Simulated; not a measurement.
**LaTl under changes of volume**

One of the cells (30.488 Å³/atom); the others are scaled copies at fixed shape and fractional positions:

```
Tl La
1.0
     3.93600    0.00000    0.00000
     0.00000    3.93600    0.00000
     0.00000    0.00000    3.93600
Tl La
1 1
Cartesian
  1.9680 1.9680 1.9680
  0.0000 0.0000 0.0000
```

- Program: an electronic-structure code
- Functional: PBE
- Potentials or basis: built-in PAW
- Cutoff: 420 eV (not typed: the program's choice for these potentials)
- k mesh: 7 × 7 × 7
- Occupations: fermi-dirac, width 0.05 eV
- Spin: no spin polarisation

```csv
volume (Å³/atom),energy over the lowest point (meV/atom),pressure (GPa)
28.659,?,?
29.269,35.45,4.8
29.879,19.71,3.4
30.488,8.87,2.2
31.098,2.44,1.1
31.708,0.00,0.2
32.318,1.13,-0.7
```

Problem. What does the run at 28.659 Å³/atom give?

Solution. Energy over the lowest point 56.61 meV/atom; pressure 6.3 GPa.

Worked out: A Birch-Murnaghan fit of order 3 (a polynomial in V^(-2/3)) to the other rows has its minimum at 31.81 Å³/atom with B0 = V·E''(V) = 48 GPa and B' = 4.4. It gives 56.65 meV/atom at 28.659 Å³/atom, against the run's 56.61, and -dE/dV = 6.3 GPa, against 6.3.

Energies are extrapolated to zero smearing.

Time and hardware: 7 timed runs behind this (PBE single point; inputs of 2 atoms) needed 0.99 to 1.6 s of wall time each (median 1 s), on 2 threads of Intel Xeon at 2.7 GHz. Launch command: `dft run input.yaml --threads 2 --pin off --max-ram 5120MiB --backend cpu --events-out ev --progress --plain --runs-dir out`. The hosts were shared, and the program was a development build.
